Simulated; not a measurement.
# Se: stress in a strained cell

Se is deformed so: equal xx and yy strain of -1 %. What stress and forces result, by LAPW, PAW and all-electron datasets made for the crystal?

Program: an electronic-structure code. Level of theory: DFT PBE, scalar-relativistic. These are calculated values, not measurements.

### Step 1. The structure to begin with

It takes space group P3_221 (No. 154, trigonal). The conventional cell has a = 4.355 Å, b = 4.355 Å, c = 4.949 Å, α = 90.00°, β = 90.00°, γ = 120.00°. Se (site symmetry 2) is surrounded by 2 Se at 2.32 Å.

Structure file:

```xyz
3
Lattice="4.3552 0.0000 0.0000 -2.1776 3.7717 0.0000 0.0000 0.0000 4.9494" Properties=species:S:1:pos:R:3 pbc="T T T"
Se    0.9451    0.0000    0.8249
Se   -0.4725    0.8185    4.1245
Se    1.7050    2.9532    2.4747
```

Atoms are numbered in the order of the input: Se1, Se2, Se3.

### Step 2. The deformed structure

Space group P3_221 before, P3_221 after.

### Step 3. LAPW, all electrons

Input file input.yaml:

```yaml
crystal:
  lattice:
    - [4.3116179808, 0.0, 0.0]
    - [-2.1558089904, 3.7339707028, 0.0]
    - [0.0, 0.0, 4.94945]
  atoms:
    - { symbol: Se, position: [0.217, 0.0, 0.1666666667] }
    - { symbol: Se, position: [0.0, 0.217, 0.8333333333] }
    - { symbol: Se, position: [0.783, 0.783, 0.5] }
kpoints:
  mp_grid: { grid: [8, 8, 6] }
  band_path:
    path:
      - [0.0, 0.0, 0.0]
      - [0.5, 0.0, 0.0]
      - [0.3333333333, 0.3333333333, 0.0]
      - [0.0, 0.0, 0.0]
      - [0.0, 0.0, 0.5]
      - [0.5, 0.0, 0.5]
      - [0.3333333333, 0.3333333333, 0.5]
      - [0.0, 0.0, 0.5]
      - [0.5, 0.0, 0.5]
    npoints: 5
scf:
  occupations: { method: fermi_dirac, width: 0.03 }
hamiltonian:
  xc: pbe
  pseudopotentials: { kind: all_electron, lapw: { basis_error: 0.0005 } }
output:
  forces: true
  stress: true
  eigenvalues: true
```

The run is started by

```sh
> dft run input.yaml --threads 1 --pin off --max-ram 4096MiB --backend cpu --events-out ev --progress --plain --runs-dir out
```

Standard output (excerpt; [...] marks lines left out):

```text
LAPW: plane waves up to 9.965 Å⁻¹, error target 5.0e-4 eV per atom; small_component_spin mean_spin; Se in spheres of 1.156 Å, 24 of its electrons in bands, Dirac shells []
[...]
Pseudopotentials: kind: all_electron
Pseudopotential: Se, LAPW, valence charge 24, Koelling and Harmon's equation, gaussian nucleus
Functional definition: PBE
[...]
Crystal: 3 atoms, lattice volume = 79.683 Å³
Basis set: ecut = 378.31167763412145 eV, 1323 PW (Γ), exchange–correlation at level 2
Bands: 44, of which v1, the nominal top of the filled ones, is band 36 counted from 1 (35 counted from 0)
Symmetry: 6 space group operations
Space group: P3221 (ITA 154), of the structure as read, at distance tolerance 4.3e-5 Å
k-points: 50 of 384 (time reversal used)
[...]
SCF iter   1: F=—  HF=-198376.886903 eV  |F-HF|=—  |Δ(HF+E_count)|=         —  Δρ=2.19e-2  dr2=2.67e-1  ethr=3.71e-4  ⟨swp⟩=2.5  Hψ=13730  notcnv=0
[...]
the basis was enlarged: its passes take 744.1 KiB over the memory plan, 1 of 1 planned eigensolver slots
[...]
SCF iter   8: F=-198376.821740 eV  HF=-198376.821739 eV  |F-HF|=2.04e-7  |Δ(HF+E_count)|=   4.66e-6  Δρ=9.38e-6  dr2=8.99e-8  ethr=2.43e-9  ⟨swp⟩=3.0  Hψ=6391  notcnv=0
[...]
NSCF: frozen V_eff on 41 k-points
SCF converged after 8 iterations
Free energy (F): -198376.821740 eV
[...]
E sigma→0 (E₀):  -198376.821740 eV
Fermi energy:    8.356741 eV
[...]
--- Forces (eV/Å), atoms counted from 1 ---
  atom   1  Se     1.35566233    -0.00000000     0.00000000
  atom   2  Se    -0.67783116     1.17403802    -0.00000000
  atom   3  Se    -0.67783116    -1.17403802     0.00000000
[...]
--- Stress (GPa, compression-positive) ---
        5.601073       0.000000      -0.000000
       -0.000000       5.601073       0.000000
       -0.000000       0.000000       8.854022
  P = ⅓ Tr σ = 6.6854 GPa (66.854 kbar)
--- Band table (eV; the first three rows and the last of 50) ---
[...]
```

Wall time 2 min (1 thread of Arm Neoverse V1, shared host); peak memory 0.51 GiB.

In short: pressure 6.69 GPa; gap 0.93 eV, indirect from L–H to H; largest force 1.356 eV/Å.

### Step 4. PAW with frozen cores

Input file input.yaml:

```yaml
crystal:
  lattice:
    - [4.3116179808, 0.0, 0.0]
    - [-2.1558089904, 3.7339707028, 0.0]
    - [0.0, 0.0, 4.94945]
  atoms:
    - { symbol: Se, position: [0.217, 0.0, 0.1666666667] }
    - { symbol: Se, position: [0.0, 0.217, 0.8333333333] }
    - { symbol: Se, position: [0.783, 0.783, 0.5] }
kpoints:
  mp_grid: { grid: [8, 8, 6] }
scf:
  occupations: { method: fermi_dirac, width: 0.03 }
hamiltonian:
  xc: pbe
  pseudopotentials: { kind: paw }
output:
  forces: true
  stress: true
  eigenvalues: true
  efg: { contact_densities: true }
```

The run is started by

```sh
> dft run input.yaml --threads 1 --pin off --max-ram 4096MiB --backend cpu --events-out ev --progress --plain --runs-dir out
```

Standard output (excerpt; [...] marks lines left out):

```text
[...]
Pseudopotentials: kind: paw
Pseudopotential: Se, paw, valence charge 16, recommended cutoff 420 eV (normal)
[... 1 set-up line as earlier in the session ...]
[...]
Crystal: 3 atoms, lattice volume = 79.683 Å³
Basis set: ecut = 420 eV, 1511 PW (Γ), exchange–correlation on 60×60×72 points (8 copies of the dense FFT grid, shifted against one another)
Bands: 29, of which v1, the nominal top of the filled ones, is band 24 counted from 1 (23 counted from 0)
[... 2 set-up lines as earlier in the session ...]
k-points: 50 of 384 (time reversal used)
[...]
SCF iter   1: F=—  HF=-16407.052498 eV  |F-HF|=—  |Δ(HF+E_count)|=         —  Δρ=1.54e-3  dr2=1.12e-3  ethr=1.77e-3  ⟨swp⟩=6.1  Hψ=6302  notcnv=0
[...]
  atom   1  Se     1.36262576    -0.00000000     0.00000000
  atom   2  Se    -0.68131288     1.18006853     0.00000000
  atom   3  Se    -0.68131288    -1.18006853     0.00000000
[...]
--- Stress (GPa, compression-positive) ---
        5.612393      -0.000000      -0.000000
       -0.000000       5.612393       0.000000
       -0.000000       0.000000       8.880579
  P = ⅓ Tr σ = 6.7018 GPa (67.018 kbar)
--- PAW observables at the nuclei: V_zz in 10²¹ V/m², potentials from the cell's mean, atoms counted from 1 ---
  atom   1  Se V_zz =   -50.487953   η = 0.4030   by run symmetry: allowed
            electrostatic potential = -4708.053588 V   contact ρ = 262902.384977 e/Å³
  atom   2  Se V_zz =   -50.487953   η = 0.4030   by run symmetry: allowed
            electrostatic potential = -4708.053588 V   contact ρ = 262902.384977 e/Å³
  atom   3  Se V_zz =   -50.487953   η = 0.4030   by run symmetry: allowed
            electrostatic potential = -4708.053588 V   contact ρ = 262902.384977 e/Å³
--- Band table (eV; the first three rows and the last of 50) ---
[...]
```

Wall time 10 s (1 thread of Arm Neoverse V1, shared host); peak memory 0.35 GiB.

Result: pressure 6.70 GPa; gap on the k mesh 1.07 eV; largest force 1.363 eV/Å; Vzz Se1 -50.5 (η = 0.40) (10²¹ V/m²).

### Step 5. Datasets made for this crystal

input.yaml, as its differences from that of step 4:

```diff
@@ -15,3 +15,3 @@
   xc: pbe
-  pseudopotentials: { kind: paw }
+  pseudopotentials: { kind: all_electron, datasets: crystal }
 output:
```

The run is started by

```sh
> dft run input.yaml --threads 1 --pin off --max-ram 4096MiB --backend cpu --events-out ev --progress --plain --runs-dir out
```

Standard output:

```text
hamiltonian.pseudopotentials.datasets: crystal makes datasets for this crystal and solves the spheres of its atoms anew in each pass: cutoff 200.0 eV, the density's 1000.0 eV; for an error of 0.50 meV an atom under PBE, 1.5 meV for the cell; an energy difference from a run of another recipe may be off by several times the error for the cell, under r2SCAN by more, where some 0.1 meV an atom stays at smaller errors; Se in spheres of 1.154 Å, 6 of its electrons in bands, 10 on its site; only band paths and densities of states list, in semicore columns, the levels of the semicore shells that are solved separately: 3d of Se
Engine: dft
[... 1 set-up line as earlier in the session ...]
Pseudopotential: Se, paw, valence charge 16, recommended cutoff 200 eV (normal), Koelling and Harmon's equation, gaussian nucleus
[... 1 set-up line as earlier in the session ...]
  parameter kappa = 0.804
  parameter beta = 0.06672455060314922
  exchange = pbe_x(kappa = kappa, mu = beta*pi^2/3)
  correlation = pbe_c(beta = beta)
Crystal: 3 atoms, lattice volume = 79.683 Å³
Basis set: ecut = 200 eV, 527 PW (Γ), exchange–correlation on 48×48×54 points (8 copies of the dense FFT grid, shifted against one another)
Bands: 13, of which v1, the nominal top of the filled ones, is band 9 counted from 1 (8 counted from 0)
[... 2 set-up lines as earlier in the session ...]
k-points: 50 of 384 (time reversal used)
Non-local potential: Se, projectors of the file, l = 0: 1, l = 1: 1
PAW form: soft (Blöchl's): semilocal exchange-correlation on the pseudo side does not see the compensation charge
PAW one-centre angular grid: Se, 110 points (default); XC on its mesh's 1845 points in the sphere
Initial density: superposition of atomic densities (neutral atoms: chi_scale 0, normalization atom)
Initial wavefunctions: pseudopotential atomic-orbital guess
Functional: x = pbe(κ = 0.804, μ = 0.2195149727645171), c = pbe(β = 0.06672455060314922)
iter 1 solved again at ethr=2.03e-3 eV; its pass at ethr=1.00e-1 eV (dr2=3.65e-1 eV) is discarded
SCF iter   1: F=—  HF=-198376.878954 eV  |F-HF|=—  |Δ(HF+E_count)|=         —  Δρ=2.79e-2  dr2=3.86e-1  ethr=2.03e-3  ⟨swp⟩=4.8  Hψ=4048  notcnv=0
preconditioner: auto → Resta (q_TF=auto, 2.129 Å⁻¹)  ε∞=4.1  [insulator: Δε(μ)=1.176 eV  Ē_g=10.004 eV  σ=0.030 eV  W_gap=1.00  n_scr=20 (ndim 8)  ℏωp=17.6 eV  f_vac=0.000  D(μ)=0.00/eV (n_scr^D=0)  ε∞_Penn≈4.1]
SCF iter   2: F=—  HF=-198376.830053 eV  |F-HF|=—  |Δ(HF+E_count)|=   4.89e-2  Δρ=1.48e-2  dr2=1.13e-1  ethr=2.03e-3  ⟨swp⟩=2.0  Hψ=1302  notcnv=0
iter 3 solved again at ethr=1.04e-5 eV; its pass at ethr=6.27e-4 eV (dr2=1.87e-3 eV) is discarded
SCF iter   3: F=—  HF=-198376.820938 eV  |F-HF|=—  |Δ(HF+E_count)|=   9.12e-3  Δρ=1.65e-3  dr2=1.87e-3  ethr=1.04e-5  ⟨swp⟩=3.6  Hψ=3377  notcnv=0  defer=17
SCF iter   4: F=—  HF=-198376.821795 eV  |F-HF|=—  |Δ(HF+E_count)|=   8.57e-4  Δρ=7.25e-4  dr2=4.00e-4  ethr=1.04e-5  ⟨swp⟩=2.1  Hψ=1138  notcnv=0  defer=3
SCF iter   5: F=—  HF=-198376.822190 eV  |F-HF|=—  |Δ(HF+E_count)|=   3.95e-4  Δρ=1.02e-4  dr2=1.05e-5  ethr=2.22e-6  ⟨swp⟩=3.1  Hψ=1382  notcnv=0  defer=4
SCF iter   6: F=—  HF=-198376.822208 eV  |F-HF|=—  |Δ(HF+E_count)|=   1.82e-5  Δρ=4.06e-5  dr2=1.63e-6  ethr=5.84e-8  ⟨swp⟩=3.0  Hψ=1387  notcnv=0  defer=2
SCF iter   7: F=-198376.822212 eV  HF=-198376.822212 eV  |F-HF|=1.47e-7  |Δ(HF+E_count)|=   3.84e-6  Δρ=8.44e-6  dr2=7.77e-8  ethr=9.04e-9  ⟨swp⟩=3.0  Hψ=1431  notcnv=0  defer=1
SCF 1 converged in 7 iterations: F = -198376.822200 eV  dr2 = 7.77e-8
  Residual-converged pass: ⟨swp⟩=4.0  Hψ=1733  notcnv=0  max |occ|·‖R‖ = 6.4e-6 eV (tolerance 6.5e-6 eV)  dr2=7.84e-8  dr2_onsite=3.71e-8  max |Δocc| = 1.0e-12
SCF converged after 7 iterations
Free energy (F): -198376.822200 eV
Harris-Foulkes:  -198376.822200 eV  (|F-HF|=1.47e-7)
Internal energy: -198376.822200 eV  (E = F + TS)
E sigma→0 (E₀):  -198376.822200 eV
Past the cutoff: the bands carry plane waves up to 1.75 times it, of which those up to 1.5 times it add -0.000339 eV an atom, each by itself; the spheres take 0.000123 eV an atom off the energy for waves past 1.75 times it
By the cutoff:   a pressure is off by up to 0.005 GPa (1.2 times the spheres' own share and the shells' term, over an atom's volume, and 0.004 GPa: a bound that held against runs at twice the plane waves)
Past the cutoffs: a stress includes 0.0015 GPa for waves and charges beyond them, in addition to the slope of what the spheres take
In the spheres:  the bands' charges fall short by 4.1e-7 e at most (sound up to 1e-3), those of shells solved beside the bands by 4.7e-8 e (sound up to 5e-4)
Fermi energy:    8.356800 eV
--- Per-component energies (eV) ---
  The terms above E_closure are by the made datasets' own strengths, without shells solved beside the bands.
--- Forces (eV/Å), atoms counted from 1 ---
  atom   1  Se     1.35614547    -0.00000000    -0.00000000
  atom   2  Se    -0.67807274     1.17445643     0.00000000
  atom   3  Se    -0.67807274    -1.17445643    -0.00000000
  max |Σ_I F_I| component: 2.22e-16 eV/Å
--- Stress (GPa, compression-positive) ---
        5.599803      -0.000000      -0.000000
       -0.000000       5.599803       0.000000
       -0.000000       0.000000       8.853771
  P = ⅓ Tr σ = 6.6845 GPa (66.845 kbar)
  It holds what live shells' own plane waves past their cutoff add
--- PAW observables at the nuclei: V_zz in 10²¹ V/m², potentials from the cell's mean, atoms counted from 1 ---
  atom   1  Se V_zz =   -50.829067   η = 0.4040   by run symmetry: allowed
            electrostatic potential = -4708.012951 V   contact ρ = 262972.811838 e/Å³
  atom   2  Se V_zz =   -50.829067   η = 0.4040   by run symmetry: allowed
            electrostatic potential = -4708.012951 V   contact ρ = 262972.811830 e/Å³
  atom   3  Se V_zz =   -50.829067   η = 0.4040   by run symmetry: allowed
            electrostatic potential = -4708.012951 V   contact ρ = 262972.811830 e/Å³
--- Band table (eV; the first three rows and the last of 50) ---
  k-point 0: bands = ["-8.4591", "-4.0820", "-4.0820", "3.7985", "3.7985", "3.9822", "5.5887", "5.5887", "7.4000", "9.8882", "9.8882"]
  k-point 1: bands = ["-8.3219", "-5.2760", "-2.8910", "3.3402", "4.0496", "4.0613", "5.6877", "5.8109", "7.1752", "9.6113", "9.6839"]
  k-point 2: bands = ["-7.9146", "-6.3564", "-1.9046", "2.7838", "4.2039", "4.2339", "5.9247", "6.2674", "6.6773", "9.2432", "9.3059"]
  k-point 49: bands = ["-6.8740", "-6.8256", "-2.6532", "1.6872", "2.7355", "2.7995", "6.5300", "7.2154", "7.7657", "8.9017", "10.7617"]
```

Run time: 11 s. Hardware: 1 thread of Arm Neoverse V1, shared host; peak memory 0.44 GiB.

Result: pressure 6.68 GPa; gap on the k mesh 1.08 eV; largest force 1.356 eV/Å; Vzz Se1 -50.8 (η = 0.40) (10²¹ V/m²).

### Step 6. Side by side

Stress (GPa, compression positive):

```csv
method,xx,yy,zz,yz,xz,xy
LAPW,5.60,5.60,8.85,0.00,0.00,0.00
PAW,5.61,5.61,8.88,0.00,0.00,0.00
crystal datasets,5.60,5.60,8.85,0.00,0.00,0.00
```

Forces (eV/Å):

```csv
atom,LAPW x,LAPW y,LAPW z,PAW x,PAW y,PAW z,crystal datasets x,crystal datasets y,crystal datasets z
Se1,1.356,0.000,0.000,1.363,0.000,0.000,1.356,0.000,0.000
Se2,-0.678,1.174,0.000,-0.681,1.180,0.000,-0.678,1.174,0.000
Se3,-0.678,-1.174,0.000,-0.681,-1.180,0.000,-0.678,-1.174,0.000
```

```
          method  pressure (GPa)  gap on the k mesh (eV)  largest force (eV/Å)  Vzz Se1 (10²¹ V/m²)  SCF cycles, all passes
            LAPW            6.69                    1.08                 1.356                    –                       8
             PAW            6.70                    1.07                 1.363               -50.49                       6
crystal datasets            6.68                    1.08                 1.356               -50.83                       7
```

### Step 7. Results

| quantity | value |
| --- | --- |
| pressure | LAPW 6.69, PAW 6.70, crystal datasets 6.68 GPa |
| largest shear or deviatoric stress (LAPW) | 2.17 GPa |

**Reading.** The largest part of the stress beyond the pressure is 2.17 GPa in size, in the zz component; the atoms are carried along and not relaxed. No run of the undeformed cell stands beside it, so the pressure holds what the given cell had before the change. PAW: stress within 0.03 GPa of LAPW, forces within 7 meV/Å. Crystal datasets: stress within 0.01 GPa of LAPW, forces within 1 meV/Å.
